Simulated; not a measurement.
# CH4O3W: a spread of methods and bases, part 2 of 2

Gaussian basis; the settings change from run to run.

## 7. wPBEh/def2-mTZVP

Set apart from the defaults: coordinates scaled by 0.96, the search for lower states set to full.

The input, in.yaml:

```yaml
crystal:
  periodic: [false, false, false]
  atoms:
    - {symbol: C, position_ang: [-0.886024, -0.806927, -0.524881]}
    - {symbol: W, position_ang: [0.746073, 0.200241, 0.125216]}
    - {symbol: O, position_ang: [1.380213, -0.725399, 1.314491]}
    - {symbol: O, position_ang: [1.765566, 0.233741, -1.154147]}
    - {symbol: O, position_ang: [0.250726, 1.852328, 0.656700]}
    - {symbol: H, position_ang: [-0.614670, -1.761506, -0.863347]}
    - {symbol: H, position_ang: [-1.578727, -0.911985, 0.256968]}
    - {symbol: H, position_ang: [-1.330655, -0.283594, -1.319100]}
    - {symbol: H, position_ang: [0.267499, 2.203112, 1.508100]}
basis:
  gaussian: {orbitals: def2-mTZVP}
hamiltonian: {xc: {name: wPBEh}}
scf: {lower_state_search: full}
output: {forces: true}
```

The run is started by

```
$ dft run in.yaml --threads 4 --pin off --events-out ev --progress --plain --max-ram 10444MiB
```

Output, cut to the lines that bear on the results:

```text
Functional definition: wPBEh
  name "wPBEh"
  cite "Heyd, Scuseria & Ernzerhof, J. Chem. Phys. 118, 8207 (2003) doi:10.1063/1.1564060"
  cite "Krukau, Vydrov, Izmaylov & Scuseria, J. Chem. Phys. 125, 224106 (2006) doi:10.1063/1.2404663"
  cite "Heyd & Scuseria, J. Chem. Phys. 120, 7274 (2004) doi:10.1063/1.1668634"
  cite "Ernzerhof & Perdew, J. Chem. Phys. 109, 3313 (1998) doi:10.1063/1.476928"
  cite "Perdew, Burke & Ernzerhof, Phys. Rev. Lett. 77, 3865 (1996) doi:10.1103/PhysRevLett.77.3865"
  parent pbe
[...]
1209 factors; their error is unknown
134 factors; integrals over basis functions are off by at most 3.0e-7 eV
[...]
mean field -9066.94714724 eV, -333.2041618635 hartree, gradient 1.4e-5 eV, S^2 0.000000; 3 other end points of the search recorded, 0 dependent functions left out
[...]
reference -9066.94719059 eV, -333.2041634565 hartree; 24, 24 occupied and 115, 115 virtual orbitals, 1209 factors
Total energy: -9066.94719059 eV, -333.2041634565 hartree
Atom 0 at    -0.886024    -0.806927    -0.524881 Å, force    -0.156661    -0.074281    -0.046088 eV/Å
Atom 1 at     0.746073     0.200241     0.125216 Å, force    -3.372991     0.894127    -0.149413 eV/Å
Atom 2 at     1.380213    -0.725399     1.314491 Å, force     2.358642    -3.267576     4.157208 eV/Å
Atom 3 at     1.765566     0.233741    -1.154147 Å, force     3.678808     0.096524    -4.439020 eV/Å
Atom 4 at     0.250726     1.852328     0.656700 Å, force    -0.938404     2.285366    -1.204795 eV/Å
Atom 5 at    -0.614670    -1.761506    -0.863347 Å, force     0.331479    -1.533170    -0.559607 eV/Å
Atom 6 at    -1.578727    -0.911985     0.256968 Å, force    -1.143434    -0.218603     1.173680 eV/Å
Atom 7 at    -1.330655    -0.283594    -1.319100 Å, force    -0.758570     0.752039    -1.261450 eV/Å
Atom 8 at     0.267499     2.203112     1.508100 Å, force     0.001130     1.065574     2.329484 eV/Å
Dipole moment:    -0.604504     0.313205     0.285695 e Å
```

It took 5.5 s on 4 threads of Arm Neoverse V2, shared host; peak memory 0.47 GiB.

Largest force 5.790 eV/Å, dipole 3.55 D.

## 8. HSE06/x2c-TZVPPall

Set apart from the defaults: a point charge of -1.00 e beside it, D4 dispersion, high accuracy.

The input, in.yaml:

```yaml
crystal:
  periodic: [false, false, false]
  atoms:
    - {symbol: C, position_ang: [-0.922942, -0.840548, -0.546751]}
    - {symbol: W, position_ang: [0.777159, 0.208584, 0.130434]}
    - {symbol: O, position_ang: [1.437722, -0.755624, 1.369261]}
    - {symbol: O, position_ang: [1.839131, 0.243480, -1.202237]}
    - {symbol: O, position_ang: [0.261173, 1.929508, 0.684063]}
    - {symbol: H, position_ang: [-0.640282, -1.834903, -0.899320]}
    - {symbol: H, position_ang: [-1.644507, -0.949985, 0.267675]}
    - {symbol: H, position_ang: [-1.386099, -0.295410, -1.374063]}
    - {symbol: H, position_ang: [0.278645, 2.294908, 1.570938]}
basis:
  gaussian: {orbitals: x2c-TZVPPall, point_charges: [{charge: -1.00, position_ang: [5.621, -0.955, 0.817]}]}
hamiltonian: {xc: {name: HSE06}, dispersion: d4}
accuracy: high
```

The command is unchanged.

Output, cut to the lines that bear on the results:

```text
Functional definition: HSE06
  name "HSE06"
  cite "Heyd, Scuseria & Ernzerhof, J. Chem. Phys. 118, 8207 (2003) doi:10.1063/1.1564060"
  cite "Krukau, Vydrov, Izmaylov & Scuseria, J. Chem. Phys. 125, 224106 (2006) doi:10.1063/1.2404663"
  cite "Heyd & Scuseria, J. Chem. Phys. 120, 7274 (2004) doi:10.1063/1.1668634"
  cite "Ernzerhof & Perdew, J. Chem. Phys. 109, 3313 (1998) doi:10.1063/1.476928"
  cite "Perdew, Burke & Ernzerhof, Phys. Rev. Lett. 77, 3865 (1996) doi:10.1103/PhysRevLett.77.3865"
  parent pbe
[...]
  # The whole range is PBE's own exchange, as in plane waves. The composition of these papers is wPBEh.
[...]
4754 factors; integrals over basis functions are off by at most 3.8e-8 eV
120 factors; integrals over basis functions are off by at most 1.6e-9 eV
[...]
mean field -446587.88678025 eV, -16411.8021310323 hartree, gradient 3.1e-8 eV, S^2 0.000000; 0 other end points of the search recorded, 0 dependent functions left out
reference -446587.88678683 eV, -16411.8021312741 hartree; 54, 54 occupied and 223, 223 virtual orbitals, 4754 factors
Total energy: -446588.03985516 eV, -16411.8077564315 hartree
Relativity: scalar
```

Run time: 23 s. Hardware: 4 threads of Arm Neoverse V2, shared host; peak memory 2.6 GiB.

## 9. wPBEh/x2c-TZVPPall

Set apart from the defaults: atoms shaken by 0.03 Å, a grid of angular degree 23.

The input, in.yaml:

```yaml
crystal:
  periodic: [false, false, false]
  atoms:
    - {symbol: C, position_ang: [-0.949069, -0.934432, -0.487772]}
    - {symbol: W, position_ang: [0.777617, 0.205032, 0.125111]}
    - {symbol: O, position_ang: [1.449562, -0.739457, 1.397159]}
    - {symbol: O, position_ang: [1.879157, 0.249395, -1.235534]}
    - {symbol: O, position_ang: [0.250024, 1.935230, 0.696550]}
    - {symbol: H, position_ang: [-0.662565, -1.829133, -0.866394]}
    - {symbol: H, position_ang: [-1.664799, -0.960199, 0.277009]}
    - {symbol: H, position_ang: [-1.378512, -0.293246, -1.395165]}
    - {symbol: H, position_ang: [0.322610, 2.315369, 1.602591]}
basis:
  gaussian: {orbitals: x2c-TZVPPall, final_grid: {core_spheres: 8, valence_spheres: 7, degree: 23}}
hamiltonian: {xc: {name: wPBEh}}
output: {forces: true}
```

Same command.

Output, cut to the lines that bear on the results:

```text
Functional definition: wPBEh
  name "wPBEh"
  cite "Heyd, Scuseria & Ernzerhof, J. Chem. Phys. 118, 8207 (2003) doi:10.1063/1.1564060"
  cite "Krukau, Vydrov, Izmaylov & Scuseria, J. Chem. Phys. 125, 224106 (2006) doi:10.1063/1.2404663"
  cite "Heyd & Scuseria, J. Chem. Phys. 120, 7274 (2004) doi:10.1063/1.1668634"
  cite "Ernzerhof & Perdew, J. Chem. Phys. 109, 3313 (1998) doi:10.1063/1.476928"
  cite "Perdew, Burke & Ernzerhof, Phys. Rev. Lett. 77, 3865 (1996) doi:10.1103/PhysRevLett.77.3865"
  parent pbe
[...]
1833 factors; their error is unknown
110 factors; integrals over basis functions are off by at most 6.4e-7 eV
[...]
mean field -446580.82980460 eV, -16411.5427919605 hartree, gradient 5.7e-5 eV, S^2 0.000000; 0 other end points of the search recorded, 0 dependent functions left out
[...]
reference -446580.82986883 eV, -16411.5427943209 hartree; 54, 54 occupied and 223, 223 virtual orbitals, 1833 factors
Total energy: -446580.82986883 eV, -16411.5427943209 hartree
Relativity: scalar
Atom 0 at    -0.949069    -0.934432    -0.487772 Å, force     0.264715     5.064190    -1.879477 eV/Å
Atom 1 at     0.777617     0.205032     0.125111 Å, force     1.498543    -0.436503    -0.515770 eV/Å
Atom 2 at     1.449562    -0.739457     1.397159 Å, force    -0.547091     0.879175    -1.176803 eV/Å
Atom 3 at     1.879157     0.249395    -1.235534 Å, force    -1.803910    -0.151836     2.030137 eV/Å
Atom 4 at     0.250024     1.935230     0.696550 Å, force     0.266054    -0.271083     0.813904 eV/Å
Atom 5 at    -0.662565    -1.829133    -0.866394 Å, force     0.719431    -2.946534    -0.985581 eV/Å
Atom 6 at    -1.664799    -0.960199     0.277009 Å, force    -1.030574    -0.278673     1.120633 eV/Å
Atom 7 at    -1.378512    -0.293246    -1.395165 Å, force     0.728664    -1.278751     1.789891 eV/Å
Atom 8 at     0.322610     2.315369     1.602591 Å, force    -0.095832    -0.579985    -1.196933 eV/Å
Dipole moment:    -0.670077     0.300054     0.304228 e Å
```

Run time: 9 s. Hardware: 4 threads of Arm Neoverse V2, shared host; peak memory 1.3 GiB.

Largest force 5.408 eV/Å, dipole 3.82 D.

## 10. MP2/x2c-TZVPPall

Options: multiplicity 3, coordinates scaled by 0.92, relativity set to scalar.

The input, in.yaml:

```yaml
crystal:
  periodic: [false, false, false]
  atoms:
    - {symbol: C, position_ang: [-0.849107, -0.773305, -0.503011]}
    - {symbol: W, position_ang: [0.714986, 0.191898, 0.119999]}
    - {symbol: O, position_ang: [1.322704, -0.695174, 1.259720]}
    - {symbol: O, position_ang: [1.692001, 0.224002, -1.106058]}
    - {symbol: O, position_ang: [0.240279, 1.775148, 0.629338]}
    - {symbol: H, position_ang: [-0.589059, -1.688110, -0.827374]}
    - {symbol: H, position_ang: [-1.512946, -0.873986, 0.246261]}
    - {symbol: H, position_ang: [-1.275211, -0.271778, -1.264138]}
    - {symbol: H, position_ang: [0.256353, 2.111315, 1.445263]}
basis:
  gaussian: {orbitals: x2c-TZVPPall}
magnetization: {spin_polarized: true, initial_magnetization: 2}
hamiltonian: {xc: {name: HF}, pseudopotentials: {relativity: scalar}}
correlation: {method: mp2}
```

Same command.

Output, cut to the lines that bear on the results:

```text
Functional definition: HF
  name "HF"
  cite "Fock, Z. Phys. 61, 126 (1930) doi:10.1007/BF01340294"
  parent pbe
[...]
1919 factors; integrals over basis functions are off by at most 1.1e-3 eV
[...]
mean field -446406.72949308 eV, -16405.1447235218 hartree, gradient 2.2e-6 eV, S^2 2.060131; 18 other end points of the search recorded, 0 dependent functions left out
27 core orbitals not correlated: weight in the atoms' cores, before any rotation towards them, 1.000 or more for the frozen orbitals, at most 0.000 for the correlated occupied ones
reference -446406.72949308 eV, -16405.1447235218 hartree; 28, 26 occupied and 222, 224 virtual orbitals, 1919 factors
second order -40.87726929 eV of doubles, -0.00000000 eV of singles
Total energy: -446447.60676238 eV, -16406.6469354607 hartree
Relativity: scalar
```

Wall time 3.3 min (4 threads of Arm Neoverse V2, shared host); peak memory 1.4 GiB.

⟨S²⟩ 2.060.

## 11. All runs side by side

```tsv
level	charge	multiplicity	geometry	functions	energy (eV)	time
wPBEh/def2-mTZVPP	-1	2	scaled	147	-9059.212	8 s
r2SCANh/def2-mTZVPP	0	1	shaken	147	-9068.832	2.8 s
wB97/def2-SVPD	0	1	relaxed, point charge	156	-9069.377	1.9 s
CAM-B3LYP/def2-TZVP	0	3	shaken, point charge	188	-9067.613	38 s
revPBE0/ANO-RCC-VTZP	0	3	relaxed	280	-446591.573	1.7 min
wPBEh/def2-mTZVP	0	1	scaled	139	-9066.947	5.5 s
HSE06/x2c-TZVPPall	0	1	relaxed, point charge	277	-446588.040	23 s
wPBEh/x2c-TZVPPall	0	1	shaken	277	-446580.830	9 s
MP2/x2c-TZVPPall	0	3	scaled	277	-446447.607	3.3 min
```

## 12. Outcome

The summary covers parts 1 to 2.

| quantity | value |
| --- | --- |
| runs | 9 |
| quickest | wB97/def2-SVPD, 1.9 s |
| slowest | MP2/x2c-TZVPPall, 3.3 min |

In words: The runs differ in state or geometry as well as level, so their energies can't be set against each other. Run time spans a factor of 106, from wB97/def2-SVPD to MP2/x2c-TZVPPall. The jobs differ in tasks and options as well as level.
